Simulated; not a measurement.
# CuO+ (triplet): PBE, r2SCAN, PBE0, B3LYP, wB97M-V, B2PLYP, RPA-PBE over vertical gaps between states, def2-SVP

How well do these functionals follow the top wave-function level for CuO+ (triplet) over vertical gaps between states?

Program: an electronic-structure code, Gaussian basis. Level of theory: def2-SVP, all electrons in the functionals, frozen cores in the correlation of double hybrids and RPA. These are calculated values, not measurements.

Plan: PBE, r2SCAN, PBE0, B3LYP, wB97M-V, B2PLYP, RPA-PBE, at charge 1, triplet; charge 1, singlet; charge 1, quintet.

13 further runs of the same task are left out: 2 for a known fault of the program, 4 that didn't finish, 7 set aside as unsound or not needed.

## Step 1: The system

The geometry is a PBE0/def2-TZVP stationary point (not a proven minimum).

2 atoms, charge 1, spin multiplicity 3.

Atoms are counted from 1 here; the program's logs count them from 0.

Bond lengths: Cu1–O2 1.812 Å.

No dispersion term is added; wB97M-V holds VV10 nonlocal correlation. B3LYP takes the VWN-RPA correlation.

The geometry shown and the zero of energy belong to the point charge 1, triplet. The yardstick, UCCSD(T), and other wave-function levels (R restricted, U unrestricted, valence and pair active spaces) come from earlier runs.

## Step 2: PBE, charge 1, triplet

File in.yaml:

```yaml
crystal:
  periodic: [false, false, false]
  atoms:
    - {symbol: Cu, position_ang: [0.000000, 0.000000, 0.000000]}
    - {symbol: O, position_ang: [0.000000, 0.000000, 1.811600]}
basis:
  gaussian: {orbitals: def2-SVP}
total_charge: 1
magnetization: {spin_polarized: true, initial_magnetization: 2}
hamiltonian: {xc: {name: PBE}}
output: {orbitals: {seedname: orbitals}}
```

Launch:

```
> dft run in.yaml --threads 1 --pin off --events-out ev --progress --plain --max-ram 2393MiB
```

The log of the run:

```text
Functional definition: PBE
  name "PBE"
  cite "Perdew, Burke & Ernzerhof, Phys. Rev. Lett. 77, 3865 (1996) doi:10.1103/PhysRevLett.77.3865"
  parent pbe
  parameter kappa = 0.804
  parameter beta = 0.06672455060314922
  exchange = pbe_x(kappa = kappa, mu = beta*pi^2/3)
  correlation = pbe_c(beta = beta)
527 factors; their error is unknown
mean field evaluation 1: about -46641.3652 eV, gradient 7.3e1 eV
mean field evaluation 2: about -45973.8060 eV, gradient 1.7e2 eV
mean field evaluation 4: about -46637.3417 eV, gradient 7.8e1 eV
mean field evaluation 8: about -46659.1539 eV, gradient 8.9e-2 eV
mean field evaluation 16: about -46648.4627 eV, gradient 4.3e1 eV
mean field evaluation 32: about -46653.5794 eV, gradient 2.8e-3 eV
mean field evaluation 64: about -46658.5990 eV, gradient 7.9e0 eV
mean field -46659.15391276 eV, -1714.6922795835 hartree, gradient 2.0e-5 eV, S^2 2.009040; 8 other end points of the search recorded, 0 dependent functions left out
reference -46659.15399211 eV, -1714.6922824997 hartree; 19, 17 occupied and 26, 28 virtual orbitals, 527 factors
Total energy: -46659.15399211 eV, -1714.6922824997 hartree
```

Run time: 13 s. Hardware: 1 thread of Arm Neoverse N1, shared host.

From the report: ⟨S²⟩ of the determinant 2.009 (pure triplet: 2.00).

## Step 3: PBE, charge 1, singlet

Changes to in.yaml since step 2:

```diff
@@ -8,3 +8,3 @@
 total_charge: 1
-magnetization: {spin_polarized: true, initial_magnetization: 2}
+magnetization: {spin_polarized: true, initial_magnetization: 0}
 hamiltonian: {xc: {name: PBE}}
```

Same command.

The log of the run, cut to the lines that bear on the results:

```text
Functional definition: PBE
  name "PBE"
  cite "Perdew, Burke & Ernzerhof, Phys. Rev. Lett. 77, 3865 (1996) doi:10.1103/PhysRevLett.77.3865"
  parent pbe
[...]
527 factors; their error is unknown
[...]
mean field -46658.64468784 eV, -1714.6735659128 hartree, gradient 6.9e-6 eV, S^2 1.002020; 21 other end points of the search recorded, 0 dependent functions left out
reference -46658.64476559 eV, -1714.6735687701 hartree; 18, 18 occupied and 27, 27 virtual orbitals, 527 factors
Total energy: -46658.64476559 eV, -1714.6735687701 hartree
```

It took 29 s on 1 thread of Arm Neoverse N1, shared host.

From the report: ⟨S²⟩ of the determinant 1.002 (pure singlet: 0.00). The determinant is far from a pure spin state, so its energy mixes those of several spin states (harmless only where they are near-degenerate, as at dissociation).

From charge 1, triplet: +11.7 kcal/mol.

## Step 4: PBE, charge 1, quintet

Changes to in.yaml since step 3:

```diff
@@ -8,3 +8,3 @@
 total_charge: 1
-magnetization: {spin_polarized: true, initial_magnetization: 0}
+magnetization: {spin_polarized: true, initial_magnetization: 4}
 hamiltonian: {xc: {name: PBE}}
```

Same command.

The log of the run, cut to the lines that bear on the results:

```text
Functional definition: PBE
  name "PBE"
  cite "Perdew, Burke & Ernzerhof, Phys. Rev. Lett. 77, 3865 (1996) doi:10.1103/PhysRevLett.77.3865"
  parent pbe
[...]
527 factors; their error is unknown
[...]
mean field -46655.11801683 eV, -1714.5439631436 hartree, gradient 1.8e-5 eV, S^2 6.004300; 9 other end points of the search recorded, 0 dependent functions left out
reference -46655.11811069 eV, -1714.5439665931 hartree; 20, 16 occupied and 25, 29 virtual orbitals, 527 factors
Total energy: -46655.11811069 eV, -1714.5439665931 hartree
```

Wall time 14 s (1 thread of Arm Neoverse N1, shared host).

From the report: ⟨S²⟩ of the determinant 6.004 (pure quintet: 6.00).

From charge 1, triplet: +93.1 kcal/mol.

## Step 5: r2SCAN, charge 1, triplet

File in.yaml:

```yaml
crystal:
  periodic: [false, false, false]
  atoms:
    - {symbol: Cu, position_ang: [0.000000, 0.000000, 0.000000]}
    - {symbol: O, position_ang: [0.000000, 0.000000, 1.811600]}
basis:
  gaussian: {orbitals: def2-SVP}
total_charge: 1
magnetization: {spin_polarized: true, initial_magnetization: 2}
hamiltonian: {xc: {name: r2SCAN}}
output: {forces: true}
```

Same command.

The log of the run, cut to the lines that bear on the results:

```text
Functional definition: r2SCAN
  name "r2SCAN"
  cite "Furness, Kaplan, Ning, Perdew & Sun, J. Phys. Chem. Lett. 11, 8208 (2020) doi:10.1021/acs.jpclett.0c02405"
  cite "Furness, Kaplan, Ning, Perdew & Sun, J. Phys. Chem. Lett. 11, 9248 (2020) doi:10.1021/acs.jpclett.0c03077"
  parent r2scan
[...]
527 factors; their error is unknown
[...]
mean field -46666.70132203 eV, -1714.9696417583 hartree, gradient 1.7e-5 eV, S^2 2.014814; 5 other end points of the search recorded, 0 dependent functions left out
[...]
reference -46666.70138005 eV, -1714.9696438904 hartree; 19, 17 occupied and 26, 28 virtual orbitals, 527 factors
Total energy: -46666.70138005 eV, -1714.9696438904 hartree
Atom 0 at     0.000000     0.000000     0.000000 Å, force    -0.000000     0.000000     0.288200 eV/Å
Atom 1 at     0.000000     0.000000     1.811600 Å, force     0.000000    -0.000000    -0.288200 eV/Å
Dipole moment:     0.000000     0.000000    -0.601463 e Å
```

It took 15 s on 1 thread of Arm Neoverse N1, shared host.

From the report: ⟨S²⟩ of the determinant 2.015 (pure triplet: 2.00).

## Step 6: r2SCAN, charge 1, singlet

Changes to in.yaml since step 5:

```diff
@@ -8,4 +8,3 @@
 total_charge: 1
-magnetization: {spin_polarized: true, initial_magnetization: 2}
+magnetization: {spin_polarized: true, initial_magnetization: 0}
 hamiltonian: {xc: {name: r2SCAN}}
-output: {forces: true}
```

Same command.

The log of the run, cut to the lines that bear on the results:

```text
Functional definition: r2SCAN
  name "r2SCAN"
  cite "Furness, Kaplan, Ning, Perdew & Sun, J. Phys. Chem. Lett. 11, 8208 (2020) doi:10.1021/acs.jpclett.0c02405"
  cite "Furness, Kaplan, Ning, Perdew & Sun, J. Phys. Chem. Lett. 11, 9248 (2020) doi:10.1021/acs.jpclett.0c03077"
  parent r2scan
[...]
527 factors; their error is unknown
[...]
mean field -46666.16406753 eV, -1714.9498980196 hartree, gradient 1.8e-5 eV, S^2 1.004618; 19 other end points of the search recorded, 0 dependent functions left out
reference -46666.16412512 eV, -1714.9499001359 hartree; 18, 18 occupied and 27, 27 virtual orbitals, 527 factors
Total energy: -46666.16412512 eV, -1714.9499001359 hartree
```

It took 67 s on 1 thread of Arm Neoverse N1, shared host.

From the report: ⟨S²⟩ of the determinant 1.005 (pure singlet: 0.00). The determinant is far from a pure spin state, so its energy mixes those of several spin states (harmless only where they are near-degenerate, as at dissociation).

From charge 1, triplet: +12.4 kcal/mol.

## Step 7: r2SCAN, charge 1, quintet

Changes to in.yaml since step 6:

```diff
@@ -8,3 +8,4 @@
 total_charge: 1
-magnetization: {spin_polarized: true, initial_magnetization: 0}
+magnetization: {spin_polarized: true, initial_magnetization: 4}
 hamiltonian: {xc: {name: r2SCAN}}
+output: {forces: true}
```

Launched as before.

The log of the run, cut to the lines that bear on the results:

```text
Functional definition: r2SCAN
  name "r2SCAN"
  cite "Furness, Kaplan, Ning, Perdew & Sun, J. Phys. Chem. Lett. 11, 8208 (2020) doi:10.1021/acs.jpclett.0c02405"
  cite "Furness, Kaplan, Ning, Perdew & Sun, J. Phys. Chem. Lett. 11, 9248 (2020) doi:10.1021/acs.jpclett.0c03077"
  parent r2scan
[...]
527 factors; their error is unknown
[...]
mean field -46662.79310303 eV, -1714.8260173592 hartree, gradient 1.2e-5 eV, S^2 6.008591; 6 other end points of the search recorded, 0 dependent functions left out
[...]
reference -46662.79316174 eV, -1714.8260195168 hartree; 20, 16 occupied and 25, 29 virtual orbitals, 527 factors
Total energy: -46662.79316174 eV, -1714.8260195168 hartree
Atom 0 at     0.000000     0.000000     0.000000 Å, force     0.000000    -0.000000    -1.586201 eV/Å
Atom 1 at     0.000000     0.000000     1.811600 Å, force    -0.000000    -0.000000     1.586201 eV/Å
Dipole moment:     0.000000     0.000000     0.319235 e Å
```

Wall time 17 s (1 thread of Arm Neoverse N1, shared host).

From the report: ⟨S²⟩ of the determinant 6.009 (pure quintet: 6.00).

From charge 1, triplet: +90.1 kcal/mol.

## Step 8: PBE0, charge 1, triplet

File in.yaml:

```yaml
crystal:
  periodic: [false, false, false]
  atoms:
    - {symbol: Cu, position_ang: [0.000000, 0.000000, 0.000000]}
    - {symbol: O, position_ang: [0.000000, 0.000000, 1.811600]}
basis:
  gaussian: {orbitals: def2-SVP}
total_charge: 1
magnetization: {spin_polarized: true, initial_magnetization: 2}
hamiltonian: {xc: {name: PBE0}}
output: {forces: true, orbitals: {seedname: orbitals}}
```

The command is unchanged.

The log of the run, cut to the lines that bear on the results:

```text
Functional definition: PBE0
  name "PBE0"
  cite "Adamo & Barone, J. Chem. Phys. 110, 6158 (1999) doi:10.1063/1.478522"
  cite "Perdew, Burke & Ernzerhof, Phys. Rev. Lett. 77, 3865 (1996) doi:10.1103/PhysRevLett.77.3865"
  parent pbe
[...]
474 factors; integrals over basis functions are off by at most 7.9e-4 eV
[...]
mean field -46659.17726757 eV, -1714.6931378571 hartree, gradient 2.0e-5 eV, S^2 2.011158; 2 other end points of the search recorded, 0 dependent functions left out
[...]
reference -46659.17734193 eV, -1714.6931405896 hartree; 19, 17 occupied and 26, 28 virtual orbitals, 474 factors
Total energy: -46659.17734193 eV, -1714.6931405896 hartree
Atom 0 at     0.000000     0.000000     0.000000 Å, force     0.000000    -0.000000    -0.368627 eV/Å
Atom 1 at     0.000000     0.000000     1.811600 Å, force    -0.000000    -0.000000     0.368627 eV/Å
Dipole moment:     0.000000     0.000000    -0.512552 e Å
```

It took 4.9 s on 1 thread of Arm Neoverse N1, shared host.

From the report: ⟨S²⟩ of the determinant 2.011 (pure triplet: 2.00).

## Step 9: PBE0, charge 1, singlet

Changes to in.yaml since step 8:

```diff
@@ -8,4 +8,4 @@
 total_charge: 1
-magnetization: {spin_polarized: true, initial_magnetization: 2}
+magnetization: {spin_polarized: true, initial_magnetization: 0}
 hamiltonian: {xc: {name: PBE0}}
-output: {forces: true, orbitals: {seedname: orbitals}}
+output: {orbitals: {seedname: orbitals}}
```

Launched as before.

The log of the run, cut to the lines that bear on the results:

```text
Functional definition: PBE0
  name "PBE0"
  cite "Adamo & Barone, J. Chem. Phys. 110, 6158 (1999) doi:10.1063/1.478522"
  cite "Perdew, Burke & Ernzerhof, Phys. Rev. Lett. 77, 3865 (1996) doi:10.1103/PhysRevLett.77.3865"
  parent pbe
[...]
474 factors; integrals over basis functions are off by at most 7.9e-4 eV
[...]
mean field -46658.54416555 eV, -1714.6698717868 hartree, gradient 1.1e-5 eV, S^2 1.004903; 14 other end points of the search recorded, 0 dependent functions left out
reference -46658.54423810 eV, -1714.6698744531 hartree; 18, 18 occupied and 27, 27 virtual orbitals, 474 factors
Total energy: -46658.54423810 eV, -1714.6698744531 hartree
```

Run time: 23 s. Hardware: 1 thread of Arm Neoverse N1, shared host.

From the report: ⟨S²⟩ of the determinant 1.005 (pure singlet: 0.00). The determinant is far from a pure spin state, so its energy mixes those of several spin states (harmless only where they are near-degenerate, as at dissociation).

From charge 1, triplet: +14.6 kcal/mol.

## Step 10: PBE0, charge 1, quintet

Changes to in.yaml since step 9:

```diff
@@ -8,4 +8,4 @@
 total_charge: 1
-magnetization: {spin_polarized: true, initial_magnetization: 0}
+magnetization: {spin_polarized: true, initial_magnetization: 4}
 hamiltonian: {xc: {name: PBE0}}
-output: {orbitals: {seedname: orbitals}}
+output: {forces: true, orbitals: {seedname: orbitals}}
```

The command is unchanged.

The log of the run, cut to the lines that bear on the results:

```text
Functional definition: PBE0
  name "PBE0"
  cite "Adamo & Barone, J. Chem. Phys. 110, 6158 (1999) doi:10.1063/1.478522"
  cite "Perdew, Burke & Ernzerhof, Phys. Rev. Lett. 77, 3865 (1996) doi:10.1103/PhysRevLett.77.3865"
  parent pbe
[...]
474 factors; integrals over basis functions are off by at most 7.9e-4 eV
[...]
mean field -46655.23052867 eV, -1714.5480978774 hartree, gradient 2.2e-5 eV, S^2 6.005450; 2 other end points of the search recorded, 0 dependent functions left out
[...]
reference -46655.23059114 eV, -1714.5481001732 hartree; 20, 16 occupied and 25, 29 virtual orbitals, 474 factors
Total energy: -46655.23059114 eV, -1714.5481001732 hartree
Atom 0 at     0.000000     0.000000     0.000000 Å, force     0.000000     0.000000    -2.924163 eV/Å
Atom 1 at     0.000000     0.000000     1.811600 Å, force    -0.000000    -0.000000     2.924163 eV/Å
Dipole moment:     0.000000     0.000000     0.273637 e Å
```

It took 5.5 s on 1 thread of Arm Neoverse N1, shared host.

From the report: ⟨S²⟩ of the determinant 6.005 (pure quintet: 6.00).

From charge 1, triplet: +91.0 kcal/mol.

The fields below are evaluated on a grid from the run's orbitals.

Frontier orbitals at PBE0/def2-SVP (alpha spin), with the share of their density that lies nearest to each atom:

```csv
orbital,energy (eV),lies on
HOMO-1,-21.21,Cu1 100 %
HOMO,-12.63,Cu1 90 %; O2 10 %
LUMO,-6.06,Cu1 88 %; O2 12 %
```

ELF in a plane through or near 2 of the atoms.

Ten even steps from '0' (0.00) to '9' (0.93):
```
0000000000000000000000000000
0000001222211000000000000000
0000134433211000000000000000
0001554321100000000000000000
0013653221100000000000000000
0046642211100000111111000000
0277532211111113345443200000
0477532123332136778876410000
0687421137765159868998630000
1687421046366169616998630000
1787421046356169616998630000
0687421137775159868998630000
0477532123332136778876410000
0267532211111113344443200000
0046642211100000111111000000
0013653211100000000000000000
0001454321100000000000000000
0000134443211000000000000000
0000001122211000000000000000
0000000000000000000000000000
```
The map spans 7.0 Å across and 5.2 Å up, centred on the molecule. Atoms in the plane (x, y in Å): Cu1 (-0.9, 0.0), O2 (0.9, 0.0).

On the surface of density 0.002 e/bohr³ the electrostatic potential runs from 5.32 to 8.44 V.

The spin density lies nearest to O2 56 %; Cu1 44 %.

## Step 11: B3LYP, charge 1, triplet

File in.yaml:

```yaml
crystal:
  periodic: [false, false, false]
  atoms:
    - {symbol: Cu, position_ang: [0.000000, 0.000000, 0.000000]}
    - {symbol: O, position_ang: [0.000000, 0.000000, 1.811600]}
basis:
  gaussian: {orbitals: def2-SVP}
total_charge: 1
magnetization: {spin_polarized: true, initial_magnetization: 2}
hamiltonian: {xc: {name: B3LYP}}
```

Same command.

The log of the run, cut to the lines that bear on the results:

```text
Functional definition: B3LYP
  name "B3LYP"
  cite "Stephens, Devlin, Chabalowski & Frisch, J. Phys. Chem. 98, 11623 (1994) doi:10.1021/j100096a001"
  cite "Becke, Phys. Rev. A 38, 3098 (1988) doi:10.1103/PhysRevA.38.3098"
  cite "Lee, Yang & Parr, Phys. Rev. B 37, 785 (1988) doi:10.1103/PhysRevB.37.785"
  cite "Vosko, Wilk & Nusair, Can. J. Phys. 58, 1200 (1980) doi:10.1139/p80-159"
[...]
474 factors; integrals over basis functions are off by at most 7.9e-4 eV
[...]
mean field -46669.14718535 eV, -1715.0595255777 hartree, gradient 1.7e-5 eV, S^2 2.011080; 2 other end points of the search recorded, 0 dependent functions left out
reference -46669.14748105 eV, -1715.0595364443 hartree; 19, 17 occupied and 26, 28 virtual orbitals, 474 factors
Total energy: -46669.14748105 eV, -1715.0595364443 hartree
```

It took 3.6 s on 1 thread of Arm Neoverse N1, shared host.

From the report: ⟨S²⟩ of the determinant 2.011 (pure triplet: 2.00).

## Step 12: B3LYP, charge 1, singlet

Changes to in.yaml since step 11:

```diff
@@ -8,3 +8,3 @@
 total_charge: 1
-magnetization: {spin_polarized: true, initial_magnetization: 2}
+magnetization: {spin_polarized: true, initial_magnetization: 0}
 hamiltonian: {xc: {name: B3LYP}}
```

Launched as before.

The log of the run, cut to the lines that bear on the results:

```text
Functional definition: B3LYP
  name "B3LYP"
  cite "Stephens, Devlin, Chabalowski & Frisch, J. Phys. Chem. 98, 11623 (1994) doi:10.1021/j100096a001"
  cite "Becke, Phys. Rev. A 38, 3098 (1988) doi:10.1103/PhysRevA.38.3098"
  cite "Lee, Yang & Parr, Phys. Rev. B 37, 785 (1988) doi:10.1103/PhysRevB.37.785"
  cite "Vosko, Wilk & Nusair, Can. J. Phys. 58, 1200 (1980) doi:10.1139/p80-159"
[...]
474 factors; integrals over basis functions are off by at most 7.9e-4 eV
[...]
mean field -46668.55747657 eV, -1715.0378541797 hartree, gradient 1.2e-5 eV, S^2 1.004151; 13 other end points of the search recorded, 0 dependent functions left out
reference -46668.55777339 eV, -1715.0378650874 hartree; 18, 18 occupied and 27, 27 virtual orbitals, 474 factors
Total energy: -46668.55777339 eV, -1715.0378650874 hartree
```

Wall time 18 s (1 thread of Arm Neoverse N1, shared host).

From the report: ⟨S²⟩ of the determinant 1.004 (pure singlet: 0.00). The determinant is far from a pure spin state, so its energy mixes those of several spin states (harmless only where they are near-degenerate, as at dissociation).

From charge 1, triplet: +13.6 kcal/mol.

## Step 13: B3LYP, charge 1, quintet

Changes to in.yaml since step 12:

```diff
@@ -8,3 +8,3 @@
 total_charge: 1
-magnetization: {spin_polarized: true, initial_magnetization: 0}
+magnetization: {spin_polarized: true, initial_magnetization: 4}
 hamiltonian: {xc: {name: B3LYP}}
```

Launched as before.

The log of the run, cut to the lines that bear on the results:

```text
Functional definition: B3LYP
  name "B3LYP"
  cite "Stephens, Devlin, Chabalowski & Frisch, J. Phys. Chem. 98, 11623 (1994) doi:10.1021/j100096a001"
  cite "Becke, Phys. Rev. A 38, 3098 (1988) doi:10.1103/PhysRevA.38.3098"
  cite "Lee, Yang & Parr, Phys. Rev. B 37, 785 (1988) doi:10.1103/PhysRevB.37.785"
  cite "Vosko, Wilk & Nusair, Can. J. Phys. 58, 1200 (1980) doi:10.1139/p80-159"
[...]
474 factors; integrals over basis functions are off by at most 7.9e-4 eV
[...]
mean field -46665.10374279 eV, -1714.9109318043 hartree, gradient 1.3e-5 eV, S^2 6.005625; 2 other end points of the search recorded, 0 dependent functions left out
reference -46665.10400179 eV, -1714.9109413223 hartree; 20, 16 occupied and 25, 29 virtual orbitals, 474 factors
Total energy: -46665.10400179 eV, -1714.9109413223 hartree
```

It took 4.5 s on 1 thread of Arm Neoverse N1, shared host.

From the report: ⟨S²⟩ of the determinant 6.006 (pure quintet: 6.00).

From charge 1, triplet: +93.2 kcal/mol.

## Step 14: wB97M-V, charge 1, triplet

Changes to in.yaml since step 13:

```diff
@@ -8,3 +8,4 @@
 total_charge: 1
-magnetization: {spin_polarized: true, initial_magnetization: 4}
-hamiltonian: {xc: {name: B3LYP}}
+magnetization: {spin_polarized: true, initial_magnetization: 2}
+hamiltonian: {xc: {name: wB97M-V}}
+output: {forces: true, orbitals: {seedname: orbitals}}
```

Same command.

The log of the run, cut to the lines that bear on the results:

```text
Functional definition: wB97M-V
  name "wB97M-V"
  cite "Mardirossian & Head-Gordon, J. Chem. Phys. 144, 214110 (2016) doi:10.1063/1.4952647"
  cite "Becke, J. Chem. Phys. 107, 8554 (1997) doi:10.1063/1.475007"
  cite "Vydrov & Van Voorhis, J. Chem. Phys. 133, 244103 (2010) doi:10.1063/1.3521275"
  # Of w^i u^j: cxij and so on, Table III.
[...]
  gx(w, u) = 1 - cx + cx01*u + cx10*w
  gss(w, u) = css00 + css04*u^4 + css10*w + css20*w^2 + css43*w^4*u^3
  gos(w, u) = cos00 + cos10*w + (cos20 + cos21*u)*w^2 + (cos60 + cos61*u)*w^6
[...]
      + integral(e_c_pw_mod_opposite_spin*gos(b97_w_opposite, b97_u_opposite)) + vv10(b, c)
474 factors; integrals over basis functions are off by at most 7.9e-4 eV
76 factors; integrals over basis functions are off by at most 1.4e-4 eV
[...]
mean field -46664.96993713 eV, -1714.9060145370 hartree, gradient 3.4e-5 eV, S^2 2.011909; 2 other end points of the search recorded, 0 dependent functions left out
[...]
reference -46664.97005336 eV, -1714.9060188082 hartree; 19, 17 occupied and 26, 28 virtual orbitals, 474 factors
Total energy: -46664.97005336 eV, -1714.9060188082 hartree
Atom 0 at     0.000000     0.000000     0.000000 Å, force    -0.000000     0.000000    -0.404616 eV/Å
Atom 1 at     0.000000     0.000000     1.811600 Å, force     0.000000     0.000000     0.404616 eV/Å
Dipole moment:     0.000000     0.000000    -0.497566 e Å
```

Run time: 19 s. Hardware: 1 thread of Arm Neoverse N1, shared host.

From the report: ⟨S²⟩ of the determinant 2.012 (pure triplet: 2.00).

[end of part 1 of 2]
